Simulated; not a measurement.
# Ti on a Zr site in ZrS2, part 2 of 4

A defect calculation: Ti on a Zr site in ZrS2, supercell of 72 sites, in the charges +1, 0, -1.

DFT PBE, scalar-relativistic, plane waves, PAW. The steps go on from the part before.

## 9. The output, continued: Ti on a Zr site (a), charge +0, atoms relaxed at the host's cell, started again with a moment of 2 muB

The log, continued, cut to the lines that bear on the results:

```text
SCF iter   3: F=—  HF=-142137.427237 eV  |F-HF|=—  |Δ(HF+E_count)|=   5.22e-8  Δρ=6.90e-7 (↑6.17e-7 ↓6.90e-7)  dr2=1.88e-7  dr2_m=8.41e-11  M=0.000 μB ∫|m|=0.000 μB  β_m=0.81  ethr=5.25e-11  ⟨swp⟩=2.0  Hψ=724  notcnv=0
[...]
  atom   1  Ti     0.00000000     0.00000000     0.00000000
  atom   2  Zr    -0.00000000     0.00000000     0.00000000
  atom   3  Zr     0.00291091    -0.00504185     0.00000000
  atom   4  Zr     0.00033268    -0.00057621     0.00000000
  atom   5  Zr    -0.00291091    -0.00504185     0.00000000
  atom   6  Zr    -0.00033268    -0.00057621     0.00000000
  atom   7  Zr     0.00000000    -0.00000000     0.00000000
  atom   8  Zr     0.00000000    -0.00000000    -0.00000000
[...]
--- Band table (eV) ---
```

## 10. The output, continued: Ti on a Zr site (a), charge +0, atoms relaxed at the host's cell, started again with a moment of 2 muB

The log, continued, cut to the lines that bear on the results:

```text
[...]
--- Relaxed structure (2 steps of the walk, 2 accepted, 0 SCFs on fresh bases) ---
  F+E_penalty+E_count = -142137.42723668 eV   max|allowed force component| = 1.124e-2 eV/Å
  atoms:
    - { symbol: Ti, position: [0.8333333333333333, 0.16666666666666669, 0.0] }
    - { symbol: Zr, position: [0.8333333333333333, 0.16666666666666669, 0.49999999999999994] }
    - { symbol: Zr, position: [0.5026479393666666, 0.0013239696833333447, 0.0] }
[...]
    - { symbol: S, position: [0.6744191363333333, 0.007752469666666699, 0.8957021695] }
    - { symbol: S, position: [0.3333383355333333, 0.8333350329666668, 0.39276988439999994] }
    - { symbol: S, position: [0.3344507857833333, 0.8341899427666667, 0.893124732] }
    - { symbol: S, position: [-3.302566666807394e-6, 0.6666616644666667, 0.39276988439999994] }
    - { symbol: S, position: [-0.00026084301666673415, 0.6655492142166668, 0.893124732] }
    - { symbol: S, position: [0.16666496703333322, 1.0000033025666666, 0.39276988439999994] }
```

## 11. The output, continued: Ti on a Zr site (a), charge +0, atoms relaxed at the host's cell, started again with a moment of 2 muB

The log, continued, cut to the lines that bear on the results:

```text
    - { symbol: S, position: [0.16581005723333325, 1.0002608430166666, 0.893124732] }
    - { symbol: S, position: [0.6744191363333333, 0.1666666666666667, 0.10429783049999998] }
    - { symbol: S, position: [0.6666670190833331, 0.1666666666666667, 0.6072377801999999] }
    - { symbol: S, position: [0.3344507857833333, 1.0002608430166666, 0.106875268] }
    - { symbol: S, position: [0.33333833553333325, 1.0000033025666668, 0.6072301155999998] }
[...]
    59      S      6.3544     0.0000
    60      S      6.3610    -0.0000
    61      S      6.3544     0.0000
    62      S      6.3603     0.0000
    63      S      6.3539     0.0000
    64      S      6.3535    -0.0000
    65      S      6.3548     0.0000
    66      S      6.3610    -0.0000
    67      S      6.3544     0.0000
    68      S      6.3535    -0.0000
    69      S      6.3548     0.0000
    70      S      6.3610    -0.0000
    71      S      6.3544     0.0000
  spilling = 0.005727 (of n_electrons = 576.000000)
```

Wall time 79 s (4 threads of Arm Neoverse V2, shared host); peak memory 3.9 GiB.

The steps of the relaxation:

```tsv
step	energy from step 1 (eV/cell)	largest force component (eV/Å)
1	0.0000	0.0112
2	0.0000	0.0112
```

Step 1 is the start. Step 2 solves the same geometry again.

Both starts end within 3 meV of each other, with 0.00 and 0.00 μB.

## 12. Charge state +1


File input.yaml:

```yaml
crystal:
  lattice:
    - [0.0, -12.7659365611, 0.0]
    - [11.055625365, 6.3829682806, 0.0]
    - [0.0, 0.0, 13.5158129786]
  atoms:
    - { symbol: Ti, position: [0.8333333333, 0.1666666667, 0.0], spin: 2.0 }
    - { symbol: Zr, position: [0.8333333333, 0.1666666667, 0.5] }
    - { symbol: Zr, position: [0.5026479394, 0.0013239697, 0.0] }
    - { symbol: Zr, position: [0.5000116468, 5.8234e-06, 0.5] }
    - { symbol: Zr, position: [0.6679906363, 0.3320093637, 0.0] }
    - { symbol: Zr, position: [0.6666724901, 0.3333275099, 0.5] }
    - { symbol: Zr, position: [0.3333333333, 0.1666666667, 0.0] }
    - { symbol: Zr, position: [0.3333333333, 0.1666666667, 0.5] }
    - { symbol: Zr, position: [-0.0013239697, 0.0013239697, 0.0] }
    - { symbol: Zr, position: [-5.8234e-06, 5.8234e-06, 0.5] }
    - { symbol: Zr, position: [0.8333333333, 0.6666666667, 0.0] }
    - { symbol: Zr, position: [0.8333333333, 0.6666666667, 0.5] }
    - { symbol: Zr, position: [0.5, 0.5, 0.0] }
    - { symbol: Zr, position: [0.5, 0.5, 0.5] }
    - { symbol: Zr, position: [0.1640187273, 0.3320093637, 0.0] }
    - { symbol: Zr, position: [0.1666550198, 0.3333275099, 0.5] }
    - { symbol: Zr, position: [0.6679906363, 0.8359812727, 0.0] }
    - { symbol: Zr, position: [0.6666724901, 0.8333449802, 0.5] }
    - { symbol: Zr, position: [0.3333333333, 0.6666666667, 0.0] }
    - { symbol: Zr, position: [0.3333333333, 0.6666666667, 0.5] }
    - { symbol: Zr, position: [-0.0013239697, 0.4973520606, 0.0] }
    - { symbol: Zr, position: [-5.8234e-06, 0.4999883532, 0.5] }
    - { symbol: Zr, position: [0.1666666667, 0.8333333333, 0.0] }
    - { symbol: Zr, position: [0.1666666667, 0.8333333333, 0.5] }
    - { symbol: S, position: [0.8333333333, 0.3333329809, 0.3927622198] }
    - { symbol: S, position: [0.8333333333, 0.3255808637, 0.8957021695] }
    - { symbol: S, position: [0.5000044171, 0.1666666667, 0.3927553643] }
    - { symbol: S, position: [0.5005214505, 0.1666666667, 0.8928640829] }
    - { symbol: S, position: [0.6666699692, 0.4999983004, 0.3927698844] }
    - { symbol: S, position: [0.6669275097, 0.4991433906, 0.893124732] }
    - { symbol: S, position: [0.3333283311, 0.3333300308, 0.3927698844] }
    - { symbol: S, position: [0.3322158809, 0.3330724903, 0.893124732] }
    - { symbol: S, position: [-3.524e-07, 0.1666666667, 0.3927622198] }
    - { symbol: S, position: [-0.0077524697, 0.1666666667, 0.8957021695] }
    - { symbol: S, position: [0.8333333333, 0.8333377504, 0.3927553643] }
    - { symbol: S, position: [0.8333333333, 0.8338547839, 0.8928640829] }
    - { symbol: S, position: [0.5000016996, 0.6666716689, 0.3927698844] }
    - { symbol: S, position: [0.5008566094, 0.6677841191, 0.893124732] }
    - { symbol: S, position: [0.1666622496, 0.4999955829, 0.3927553643] }
    - { symbol: S, position: [0.1661452161, 0.4994785495, 0.8928640829] }
    - { symbol: S, position: [0.6666670191, 3.524e-07, 0.3927622198] }
    - { symbol: S, position: [0.6744191363, 0.0077524697, 0.8957021695] }
    - { symbol: S, position: [0.3333383355, 0.833335033, 0.3927698844] }
    - { symbol: S, position: [0.3344507858, 0.8341899428, 0.893124732] }
    - { symbol: S, position: [-3.3026e-06, 0.6666616645, 0.3927698844] }
    - { symbol: S, position: [-0.000260843, 0.6655492142, 0.893124732] }
    - { symbol: S, position: [0.166664967, 1.0000033026, 0.3927698844] }
    - { symbol: S, position: [0.1658100572, 1.000260843, 0.893124732] }
    - { symbol: S, position: [0.6744191363, 0.1666666667, 0.1042978305] }
    - { symbol: S, position: [0.6666670191, 0.1666666667, 0.6072377802] }
    - { symbol: S, position: [0.3344507858, 1.000260843, 0.106875268] }
    - { symbol: S, position: [0.3333383355, 1.0000033026, 0.6072301156] }
    - { symbol: S, position: [0.5008566094, 0.3330724903, 0.106875268] }
    - { symbol: S, position: [0.5000016996, 0.3333300308, 0.6072301156] }
    - { symbol: S, position: [0.1661452161, 0.1666666667, 0.1071359171] }
    - { symbol: S, position: [0.1666622496, 0.1666666667, 0.6072446357] }
    - { symbol: S, position: [0.8333333333, 0.0077524697, 0.1042978305] }
    - { symbol: S, position: [0.8333333333, 3.524e-07, 0.6072377802] }
    - { symbol: S, position: [0.6669275097, 0.6677841191, 0.106875268] }
    - { symbol: S, position: [0.6666699692, 0.6666716689, 0.6072301156] }
    - { symbol: S, position: [0.3322158809, 0.4991433906, 0.106875268] }
    - { symbol: S, position: [0.3333283311, 0.4999983004, 0.6072301156] }
    - { symbol: S, position: [-0.0077524697, 0.3255808637, 0.1042978305] }
    - { symbol: S, position: [-3.524e-07, 0.3333329809, 0.6072377802] }
    - { symbol: S, position: [0.5005214505, 0.8338547839, 0.1071359171] }
    - { symbol: S, position: [0.5000044171, 0.8333377504, 0.6072446357] }
    - { symbol: S, position: [0.1658100572, 0.6655492142, 0.106875268] }
    - { symbol: S, position: [0.166664967, 0.6666616645, 0.6072301156] }
    - { symbol: S, position: [0.8333333333, 0.4994785495, 0.1071359171] }
    - { symbol: S, position: [0.8333333333, 0.4999955829, 0.6072446357] }
    - { symbol: S, position: [-0.000260843, 0.8341899428, 0.106875268] }
    - { symbol: S, position: [-3.3026e-06, 0.833335033, 0.6072301156] }
  host:
    lattice:
      - [3.685208455, 0.0, 0.0]
      - [-1.8426042275, 3.1914841403, 0.0]
      - [0.0, 0.0, 6.7579064893]
    atoms:
      - { symbol: Zr, position: [0.0, 0.0, 0.0] }
      - { symbol: S, position: [0.6666666667, 0.3333333333, 0.7856835549] }
      - { symbol: S, position: [0.3333333333, 0.6666666667, 0.2143164451] }
total_charge: 1
basis:
  ecutwfc: 420
  xc_grid: 2
kpoints:
  mp_grid: { grid: [1, 1, 1], shift: [0.0, 0.0, 0.0] }
hamiltonian:
  xc: pbe
scf:
  occupations: { method: gaussian, width: 0.01 }
output:
  forces: true
  stress: false
  eigenvalues: true
  populations: true
  charged_corrections:
    defect_position: [0.83333333, 0.16666667, 0.0]
    epsilon: [[53.0164, 0.0, 0.0], [0.0, 53.0164, 0.0], [0.0, 0.0, 3.7275]]
magnetization:
  spin_polarized: true
relax:
  adjacent_minimum: "off"
  f_tol: 0.025
  max_steps: 45
```

Command:

```sh
$ dft run input.yaml --threads 4 --pin off --max-ram 8192MiB --backend cpu --events-out ev --progress --plain --runs-dir out
```

The program printed, cut to the lines that bear on the results:

```text
Warning: RAYON_NUM_THREADS=4 ignored (pool sized by the plan → 4); use --threads N
[...]
Pseudopotentials: kind: paw
Pseudopotential: Ti, paw, valence charge 12, recommended cutoff 420 eV (normal), Ti.paw
Pseudopotential: Zr, paw, valence charge 12, recommended cutoff 420 eV (normal), Zr.paw
Pseudopotential: S, paw, valence charge 6, recommended cutoff 420 eV (normal), S.paw
Functional definition: PBE
[...]
Crystal: 72 atoms, lattice volume = 1907.560 Å³
[...]
spin=Collinear: Resta preconditioning applied to the charge; magnetization (m = ρ↑ − ρ↓) channel mixes plain (no charge-response kernel on spin).
[...]
relax step   1: F+E_penalty+E_count = -142142.40590008 eV  Δ(F+E_penalty+E_count) = +0.000e0 eV  max|allowed force component| = 3.942e-2 eV/Å  Δτ_max = 0.0000 Å  (15 SCF iters, dr2 threshold 1.56e-5 eV, accepted)
[...]
relax step   2: F+E_penalty+E_count = -142142.40498921 eV  Δ(F+E_penalty+E_count) = +9.109e-4 eV  max|allowed force component| = 3.992e-2 eV/Å  Δτ_max = 0.0098 Å  (11 SCF iters, rejected (line search))
```

## 13. More of the same log: Ti on a Zr site (a), charge +1, atoms relaxed at the host's cell

The log, continued, cut to the lines that bear on the results:

```text
SCF iter   1: F=—  HF=-142142.408765 eV  |F-HF|=—  |Δ(HF+E_count)|=         —  Δρ=6.80e-5 (↑6.80e-5 ↓6.75e-5)  dr2=6.10e-4  dr2_m=5.22e-7  M=-1.000 μB ∫|m|=1.180 μB  β_m=0.65  ethr=1.02e-6  ⟨swp⟩=3.0  Hψ=1246  notcnv=0  defer=134
[...]
spin=Collinear: Resta preconditioning applied to the charge; magnetization (m = ρ↑ − ρ↓) channel mixes plain (no charge-response kernel on spin).
[...]
  F (periodic)     = -142142.407635  (uncorrected; the corrections below are reported, never added to it)
[...]
  F Makov-Payne    = -142142.432299  (F + E_corr1; no measured alignment; for a localised charge, not one spread in a band: unchecked)
  no potential alignment in this run, which stands beside a crystal: run the host's input off dft write-host-input, and read the two finished runs by dft place-levels (neither reads a slab, a wire or a sheet, whose cell leaves a vacuum)
--- Band table (eV) ---
```

## 14. More of the same log: Ti on a Zr site (a), charge +1, atoms relaxed at the host's cell

The log, continued, cut to the lines that bear on the results:

```text
[...]
--- Relaxed structure (3 steps of the walk, 2 accepted, 0 SCFs on fresh bases) ---
  F+E_penalty+E_count = -142142.40763509 eV   max|allowed force component| = 2.226e-3 eV/Å
  atoms:
    - { symbol: Ti, position: [0.8333333333333333, 0.16666666666666669, -3.5652138201285815e-21] }
    - { symbol: Zr, position: [0.8333333333333333, 0.16666666666666669, 0.49999999999999994] }
[...]
    - { symbol: S, position: [0.6669432564804938, 0.6677953488662502, 0.10703384063712512] }
    - { symbol: S, position: [0.6666695139333532, 0.6666720915598545, 0.6074016341086905] }
    - { symbol: S, position: [0.33220465113374975, 0.49914790761424355, 0.10703384063712512] }
    - { symbol: S, position: [0.3333279084401454, 0.49999742237349876, 0.6074016341086905] }
    - { symbol: S, position: [-0.007878230390124308, 0.32545510294320923, 0.10457003631195691] }
```

## 15. The output, continued: Ti on a Zr site (a), charge +1, atoms relaxed at the host's cell

The log, continued, cut to the lines that bear on the results:

```text
    - { symbol: S, position: [-1.893575467537545e-7, 0.33333314397578667, 0.6074073416832902] }
    - { symbol: S, position: [0.5005981512654624, 0.8339314845987961, 0.10731314683175049] }
    - { symbol: S, position: [0.5000048684471216, 0.8333382017804551, 0.607412890244632] }
    - { symbol: S, position: [0.16581457428091012, 0.6655379844670832, 0.10703384063712512] }
[...]
    59      S      6.3375    -0.0230
    60      S      6.3433    -0.0229
    61      S      6.3375    -0.0230
    62      S      6.3424    -0.0262
    63      S      6.3370    -0.0230
    64      S      6.3356    -0.0240
    65      S      6.3378    -0.0230
    66      S      6.3433    -0.0229
    67      S      6.3375    -0.0230
    68      S      6.3356    -0.0240
    69      S      6.3378    -0.0230
    70      S      6.3433    -0.0229
    71      S      6.3375    -0.0230
  spilling = 0.005733 (of n_electrons = 575.000000)
```

Run time: 2.2 min. Hardware: 4 threads of Arm Neoverse V2, shared host; peak memory 3.9 GiB.

The steps of the relaxation:

```tsv
step	energy from step 1 (eV/cell)	largest force component (eV/Å)
1	0.0000	0.0394
2x	0.0009	0.0399
3	-0.0017	0.0022
```

Step 1 is the start. 1 step was tried and not accepted (marked x).

The cell's moment is -1.00 μB; within the atoms' spheres the largest parts sit on no single atom.

## 16. Charge +1, second spin start


File input.yaml:

```yaml
crystal:
  lattice:
    - [0.0, -12.7659365611, 0.0]
    - [11.055625365, 6.3829682806, 0.0]
    - [0.0, 0.0, 13.5158129786]
  atoms:
    - { symbol: Ti, position: [0.8333333333, 0.1666666667, 0.0], spin: 3.0 }
    - { symbol: Zr, position: [0.8333333333, 0.1666666667, 0.5] }
    - { symbol: Zr, position: [0.5026460227, 0.0013230113, 0.0] }
    - { symbol: Zr, position: [0.5000129854, 6.4927e-06, 0.5] }
    - { symbol: Zr, position: [0.667989678, 0.332010322, 0.0] }
    - { symbol: Zr, position: [0.6666731594, 0.3333268406, 0.5] }
    - { symbol: Zr, position: [0.3333333333, 0.1666666667, 0.0] }
    - { symbol: Zr, position: [0.3333333333, 0.1666666667, 0.5] }
    - { symbol: Zr, position: [-0.0013230113, 0.0013230113, 0.0] }
    - { symbol: Zr, position: [-6.4927e-06, 6.4927e-06, 0.5] }
    - { symbol: Zr, position: [0.8333333333, 0.6666666667, 0.0] }
    - { symbol: Zr, position: [0.8333333333, 0.6666666667, 0.5] }
    - { symbol: Zr, position: [0.5, 0.5, 0.0] }
    - { symbol: Zr, position: [0.5, 0.5, 0.5] }
    - { symbol: Zr, position: [0.164020644, 0.332010322, 0.0] }
    - { symbol: Zr, position: [0.1666536812, 0.3333268406, 0.5] }
    - { symbol: Zr, position: [0.667989678, 0.835979356, 0.0] }
    - { symbol: Zr, position: [0.6666731594, 0.8333463188, 0.5] }
    - { symbol: Zr, position: [0.3333333333, 0.6666666667, 0.0] }
    - { symbol: Zr, position: [0.3333333333, 0.6666666667, 0.5] }
    - { symbol: Zr, position: [-0.0013230113, 0.4973539773, 0.0] }
    - { symbol: Zr, position: [-6.4927e-06, 0.4999870146, 0.5] }
    - { symbol: Zr, position: [0.1666666667, 0.8333333333, 0.0] }
    - { symbol: Zr, position: [0.1666666667, 0.8333333333, 0.5] }
    - { symbol: S, position: [0.8333333333, 0.333333144, 0.3925926583] }
    - { symbol: S, position: [0.8333333333, 0.3254551029, 0.8954299637] }
    - { symbol: S, position: [0.5000048684, 0.1666666667, 0.3925871098] }
    - { symbol: S, position: [0.5005981513, 0.1666666667, 0.8926868532] }
    - { symbol: S, position: [0.6666695139, 0.4999974224, 0.3925983659] }
    - { symbol: S, position: [0.6669432565, 0.4991479076, 0.8929661594] }
    - { symbol: S, position: [0.3333279084, 0.3333304861, 0.3925983659] }
    - { symbol: S, position: [0.3322046511, 0.3330567435, 0.8929661594] }
    - { symbol: S, position: [-1.894e-07, 0.1666666667, 0.3925926583] }
    - { symbol: S, position: [-0.0078782304, 0.1666666667, 0.8954299637] }
    - { symbol: S, position: [0.8333333333, 0.8333382018, 0.3925871098] }
    - { symbol: S, position: [0.8333333333, 0.8339314846, 0.8926868532] }
    - { symbol: S, position: [0.5000025776, 0.6666720916, 0.3925983659] }
    - { symbol: S, position: [0.5008520924, 0.6677953489, 0.8929661594] }
    - { symbol: S, position: [0.1666617982, 0.4999951316, 0.3925871098] }
    - { symbol: S, position: [0.1660685154, 0.4994018487, 0.8926868532] }
    - { symbol: S, position: [0.666666856, 1.894e-07, 0.3925926583] }
    - { symbol: S, position: [0.6745448971, 0.0078782304, 0.8954299637] }
    - { symbol: S, position: [0.3333387582, 0.833335911, 0.3925983659] }
    - { symbol: S, position: [0.3344620155, 0.8341854257, 0.8929661594] }
    - { symbol: S, position: [-2.8473e-06, 0.6666612418, 0.3925983659] }
    - { symbol: S, position: [-0.0002765898, 0.6655379845, 0.8929661594] }
    - { symbol: S, position: [0.166664089, 1.0000028473, 0.3925983659] }
    - { symbol: S, position: [0.1658145743, 1.0002765898, 0.8929661594] }
    - { symbol: S, position: [0.6745448971, 0.1666666667, 0.1045700363] }
    - { symbol: S, position: [0.666666856, 0.1666666667, 0.6074073417] }
    - { symbol: S, position: [0.3344620155, 1.0002765898, 0.1070338406] }
    - { symbol: S, position: [0.3333387582, 1.0000028473, 0.6074016341] }
    - { symbol: S, position: [0.5008520924, 0.3330567435, 0.1070338406] }
    - { symbol: S, position: [0.5000025776, 0.3333304861, 0.6074016341] }
    - { symbol: S, position: [0.1660685154, 0.1666666667, 0.1073131468] }
    - { symbol: S, position: [0.1666617982, 0.1666666667, 0.6074128902] }
    - { symbol: S, position: [0.8333333333, 0.0078782304, 0.1045700363] }
    - { symbol: S, position: [0.8333333333, 1.894e-07, 0.6074073417] }
    - { symbol: S, position: [0.6669432565, 0.6677953489, 0.1070338406] }
    - { symbol: S, position: [0.6666695139, 0.6666720916, 0.6074016341] }
    - { symbol: S, position: [0.3322046511, 0.4991479076, 0.1070338406] }
    - { symbol: S, position: [0.3333279084, 0.4999974224, 0.6074016341] }
    - { symbol: S, position: [-0.0078782304, 0.3254551029, 0.1045700363] }
    - { symbol: S, position: [-1.894e-07, 0.333333144, 0.6074073417] }
    - { symbol: S, position: [0.5005981513, 0.8339314846, 0.1073131468] }
    - { symbol: S, position: [0.5000048684, 0.8333382018, 0.6074128902] }
    - { symbol: S, position: [0.1658145743, 0.6655379845, 0.1070338406] }
    - { symbol: S, position: [0.166664089, 0.6666612418, 0.6074016341] }
    - { symbol: S, position: [0.8333333333, 0.4994018487, 0.1073131468] }
    - { symbol: S, position: [0.8333333333, 0.4999951316, 0.6074128902] }
    - { symbol: S, position: [-0.0002765898, 0.8341854257, 0.1070338406] }
    - { symbol: S, position: [-2.8473e-06, 0.833335911, 0.6074016341] }
  host:
    lattice:
      - [3.685208455, 0.0, 0.0]
      - [-1.8426042275, 3.1914841403, 0.0]
      - [0.0, 0.0, 6.7579064893]
    atoms:
      - { symbol: Zr, position: [0.0, 0.0, 0.0] }
      - { symbol: S, position: [0.6666666667, 0.3333333333, 0.7856835549] }
      - { symbol: S, position: [0.3333333333, 0.6666666667, 0.2143164451] }
total_charge: 1
basis:
  ecutwfc: 420
  xc_grid: 2
kpoints:
  mp_grid: { grid: [1, 1, 1], shift: [0.0, 0.0, 0.0] }
hamiltonian:
  xc: pbe
scf:
  occupations: { method: gaussian, width: 0.01 }
output:
  forces: true
  stress: false
  eigenvalues: true
  populations: true
  charged_corrections:
    defect_position: [0.83333333, 0.16666667, 0.0]
    epsilon: [[53.0164, 0.0, 0.0], [0.0, 53.0164, 0.0], [0.0, 0.0, 3.7275]]
magnetization:
  spin_polarized: true
relax:
  adjacent_minimum: "off"
  f_tol: 0.025
  max_steps: 45
```

Command:

```sh
$ dft run input.yaml --threads 4 --pin off --max-ram 8192MiB --backend cpu --events-out ev --progress --plain --runs-dir out
```

The program printed, cut to the lines that bear on the results:

```text
Warning: where an SCF of this run starts from atoms to list the orders of its open shells, Ti (site 0, from 0) starts with 2.00 μB on its 3d shell, in the place of the 3.00 μB that the deck gives it: its open shells can hold no more by Hund's first rule. To start from spheres of the given [...]
Warning: RAYON_NUM_THREADS=4 ignored (pool sized by the plan → 4); use --threads N
[...]
Pseudopotentials: kind: paw
Pseudopotential: Ti, paw, valence charge 12, recommended cutoff 420 eV (normal), Ti.paw
Pseudopotential: Zr, paw, valence charge 12, recommended cutoff 420 eV (normal), Zr.paw
[...]
spin=Collinear: Resta preconditioning applied to the charge; magnetization (m = ρ↑ − ρ↓) channel mixes plain (no charge-response kernel on spin).
[...]
relax step   1: F+E_penalty+E_count = -142142.40763013 eV  Δ(F+E_penalty+E_count) = +0.000e0 eV  max|allowed force component| = 2.194e-3 eV/Å  Δτ_max = 0.0000 Å  (15 SCF iters, dr2 threshold 1.56e-5 eV, accepted)
[...]
relax step   2: F+E_penalty+E_count = -142142.40763513 eV  Δ(F+E_penalty+E_count) = -5.000e-6 eV  max|allowed force component| = 2.222e-3 eV/Å  Δτ_max = 0.0000 Å  (6 SCF iters, accepted)
SCF converged after 6 iterations
Magnetization: -0.9998 μB (287.0001 up, 287.9999 down)
Absolute magnetization: 1.1789 μB (∫|ρ↑−ρ↓|, with the PAW one-centre terms)
```

(Continued in part 3 of 4.)
